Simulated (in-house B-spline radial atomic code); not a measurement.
# Fr⁸⁴⁺: other nuclei and constants

Thought experiments on Fr⁸⁴⁺: change the model or size of the nucleus and the speed of light, one thing at a time, and follow the levels.

The numbers are computed with in-house B-spline radial atomic code version 1 (Dirac-Hartree-Fock, average of configuration, Fermi nucleus, basis-set limit), except any that are marked as measured or tabulated.

## Step 1: The atom as given

| Property | Result |
| --- | --- |
| element | francium (Z = 87) |
| charge | +84 |
| electrons | 3 |
| configuration | [He] 2s1 |
| Hamiltonian | Dirac-Coulomb |
| nucleus | Fermi, rms radius 5.695 fm |

The outer shells:

[He] 2s1
```
[He] core
2s [↑ ]
```

The boxes draw the filling by Hund's rule, which heavy ions in jj coupling don't follow; these runs average over all states of the configuration.

Settings, as recorded:

```ini
Z = 87
electrons = 3.0
configuration = [He] 2s1
hamiltonian = dirac
method = hf
spin_polarised = False
nucleus = fermi
rms_radius = 5.6951
mass_number = 223
atomic_mass = 223.019734241
speed_of_light = 137.035999084
```

From the earlier run of the reference: total energy -9522.728577 hartree (electron-nucleus part -21954.5053, recoil term 0.02342384). Levels, eight at most:

```tsv
orbital	occupation	energy (eV)	<r> (bohr)
1s1/2	2	-113733.0	0.01473
2s1/2	1	-28748.7	0.05895
```

## Step 2: Gaussian nucleus

Settings: those of step 1 with these lines changed.

```diff
@@ -6,3 +6,3 @@
 spin_polarised = False
-nucleus = fermi
+nucleus = gauss
 rms_radius = 5.6951
```

From the run's result record (rounded, not every field):

```text
{
  "status": "converged",
  "iterations": 6,
  "energy [hartree]": {"total": -9522.81106081, "kinetic": 12325.4926589, "nuclear": -21955.3182552, "coulomb": 174.917766313, "exact_exchange": -67.9032308211},
  "breit [hartree]": {"gaunt": 11.18837, "retardation": -0.1459922, "frequency_dependence": 0.01826296},
  "qed [hartree]": {"self_energy": 22.49191, "uehling": -5.433991, "wichmann_kroll": 0.2695638},
  "recoil [hartree]": 0.02342404,
  "total_with_corrections [hartree]": -9494.39952125,
  "orbitals [hartree, bohr; first row names the columns]": [
    ["name", "occ", "eps", "<r>"],
    ["1s1/2", 2.0, -4179.6481963, 0.014732],
    ["2s1/2", 1.0, -1056.5001328, 0.058953]
  ],
  "sum_r [bohr^k]": {"-1": 252.4441, "1": 0.08841739, "2": 0.004771227},
  "energy_minus_base [hartree]": -0.0824837779,
  "energy_minus_base_with_corrections [hartree]": -0.0843215606
}
```

Wall time 0.1 s (1 thread, shared host).

energy_minus_base is the energy less that of the reference run.

## Step 3: Uniform sphere

Settings: those of step 2 with these lines changed.

```diff
@@ -6,3 +6,3 @@
 spin_polarised = False
-nucleus = gauss
+nucleus = sphere
 rms_radius = 5.6951
```

Main fields:

```text
{
  "status": "converged",
  "iterations": 6,
  "energy [hartree]": {"total": -9522.71098874, "kinetic": 12324.607969, "nuclear": -21954.3320632, "coulomb": 174.915273078, "exact_exchange": -67.9021675981},
  "breit [hartree]": {"gaunt": 11.18797, "retardation": -0.1459893, "frequency_dependence": 0.01826256},
  "qed [hartree]": {"self_energy": 22.49189, "uehling": -5.430837, "wichmann_kroll": 0.2695285},
  "recoil [hartree]": 0.02342379,
  "total_with_corrections [hartree]": -9494.29673978,
  "orbitals [hartree, bohr; first row names the columns]": [
    ["name", "occ", "eps", "<r>"],
    ["1s1/2", 2.0, -4179.602892, 0.014732],
    ["2s1/2", 1.0, -1056.4920993, 0.058954]
  ],
  "sum_r [bohr^k]": {"-1": 252.4323, "1": 0.08841826, "2": 0.004771305},
  "energy_minus_base [hartree]": 0.0175882924,
  "energy_minus_base_with_corrections [hartree]": 0.0184599135
}
```

It took 0.1 s on 1 thread, shared host.

## Step 4: Nearly point-like nucleus (rms radius 0.01 fm)

Settings: those of step 3 with these lines changed.

```diff
@@ -6,4 +6,4 @@
 spin_polarised = False
-nucleus = sphere
-rms_radius = 5.6951
+nucleus = gauss
+rms_radius = 0.01
 mass_number = 223
```

Main fields:

```text
{
  "status": "converged",
  "iterations": 6,
  "energy [hartree]": {"total": -9531.89250353, "kinetic": 12394.7814304, "nuclear": -22033.8173341, "coulomb": 175.142418653, "exact_exchange": -67.9990185392},
  "breit [hartree]": {"gaunt": 11.2242, "retardation": -0.1462521, "frequency_dependence": 0.01830003},
  "qed [hartree]": {"self_energy": 22.49064, "uehling": -5.611756, "wichmann_kroll": 0.2723422},
  "recoil [hartree]": 0.02344638,
  "total_with_corrections [hartree]": -9503.62158618,
  "orbitals [hartree, bohr; first row names the columns]": [
    ["name", "occ", "eps", "<r>"],
    ["1s1/2", 2.0, -4183.7617248, 0.014714],
    ["2s1/2", 1.0, -1057.2256538, 0.05891]
  ],
  "sum_r [bohr^k]": {"-1": 253.2623, "1": 0.08833837, "2": 0.004764178},
  "energy_minus_base [hartree]": -9.16392649,
  "energy_minus_base_with_corrections [hartree]": -9.30638649
}
```

Wall time 0.28 s (1 thread, shared host).

## Step 5: Rms radius × 0.98

Settings: those of step 4 with these lines changed.

```diff
@@ -6,4 +6,4 @@
 spin_polarised = False
-nucleus = gauss
-rms_radius = 0.01
+nucleus = fermi
+rms_radius = 5.5812
 mass_number = 223
```

Main fields:

```text
{
  "status": "converged",
  "iterations": 6,
  "energy [hartree]": {"total": -9523.00716441, "kinetic": 12326.6986123, "nuclear": -21956.7230754, "coulomb": 174.922582506, "exact_exchange": -67.9052838662},
  "breit [hartree]": {"gaunt": 11.18914, "retardation": -0.1459978, "frequency_dependence": 0.01826377},
  "qed [hartree]": {"self_energy": 22.49187, "uehling": -5.435969, "wichmann_kroll": 0.2696126},
  "recoil [hartree]": 0.02342452,
  "total_with_corrections [hartree]": -9494.59681726,
  "orbitals [hartree, bohr; first row names the columns]": [
    ["name", "occ", "eps", "<r>"],
    ["1s1/2", 2.0, -4179.7370663, 0.014732],
    ["2s1/2", 1.0, -1056.5157331, 0.058952]
  ],
  "sum_r [bohr^k]": {"-1": 252.4573, "1": 0.08841569, "2": 0.004771075},
  "energy_minus_base [hartree]": -0.278587377,
  "energy_minus_base_with_corrections [hartree]": -0.281617571
}
```

Wall time 0.17 s (1 thread, shared host).

## Step 6: Rms radius × 1.02

Settings: those of step 5 with these lines changed.

```diff
@@ -7,3 +7,3 @@
 nucleus = fermi
-rms_radius = 5.5812
+rms_radius = 5.809
 mass_number = 223
```

Main fields:

```text
{
  "status": "converged",
  "iterations": 6,
  "energy [hartree]": {"total": -9522.44714373, "kinetic": 12322.8147441, "nuclear": -21952.2712633, "coulomb": 174.908771102, "exact_exchange": -67.8993956953},
  "breit [hartree]": {"gaunt": 11.18693, "retardation": -0.1459818, "frequency_dependence": 0.01826148},
  "qed [hartree]": {"self_energy": 22.49194, "uehling": -5.427632, "wichmann_kroll": 0.2694563},
  "recoil [hartree]": 0.02342314,
  "total_with_corrections [hartree]": -9494.03074097,
  "orbitals [hartree, bohr; first row names the columns]": [
    ["name", "occ", "eps", "<r>"],
    ["1s1/2", 2.0, -4179.483352, 0.014733],
    ["2s1/2", 1.0, -1056.4710643, 0.058955]
  ],
  "sum_r [bohr^k]": {"-1": 252.4112, "1": 0.08842055, "2": 0.00477151},
  "energy_minus_base [hartree]": 0.2814333,
  "energy_minus_base_with_corrections [hartree]": 0.28445872
}
```

Wall time 0.19 s (1 thread, shared host).

## Step 7: Speed of light × 0.95

Settings, as recorded:

```ini
Z = 87
electrons = 3.0
configuration = [He] 2s1
hamiltonian = dirac
method = hf
spin_polarised = False
nucleus = fermi
rms_radius = 5.6951
mass_number = 223
atomic_mass = 223.019734241
speed_of_light = 130.1841991298
```

Main fields:

```text
{
  "status": "converged",
  "iterations": 6,
  "energy [hartree]": {"total": -9679.93816875, "kinetic": 12995.7761967, "nuclear": -22785.6069373, "coulomb": 179.65944255, "exact_exchange": -69.7668706543},
  "orbitals [hartree, bohr; first row names the columns]": [
    ["name", "occ", "eps", "<r>"],
    ["1s1/2", 2.0, -4246.2671256, 0.014409],
    ["2s1/2", 1.0, -1077.5113456, 0.057622]
  ],
  "sum_r [bohr^k]": {"-1": 262.0105, "1": 0.08643928, "2": 0.004577632},
  "energy_minus_base [hartree]": -157.209592
}
```

Run time: 0.06 s. Hardware: 1 thread, shared host.

## Step 8: Results

All values are changes from the reference run; energy changes under 2e-04 eV count as noise.

| change | Δ total energy (eV) | Δ 1s1/2 level (eV) | Δ 2s1/2 level (eV) |
| --- | --- | --- | --- |
| Gaussian nucleus | -2.244 | -1.016 | -0.1802 |
| uniform sphere | +0.4786 | +0.2167 | +0.03842 |
| nearly point-like nucleus (rms radius 0.01 fm) | -249.4 | -113 | -19.92 |
| rms radius × 0.98 | -7.581 | -3.434 | -0.6047 |
| rms radius × 1.02 | +7.658 | +3.47 | +0.6108 |
| speed of light × 0.95 | -4278 | -1814 | -571.9 |

The largest shift, -4278 eV, belongs to the run "speed of light × 0.95". A radius 2 % larger raises the energy by 7.66 eV, and one 2 % smaller lowers it by 7.58 eV. At a fixed rms radius the shape of the nuclear charge matters less than that: at most 2.2 eV.
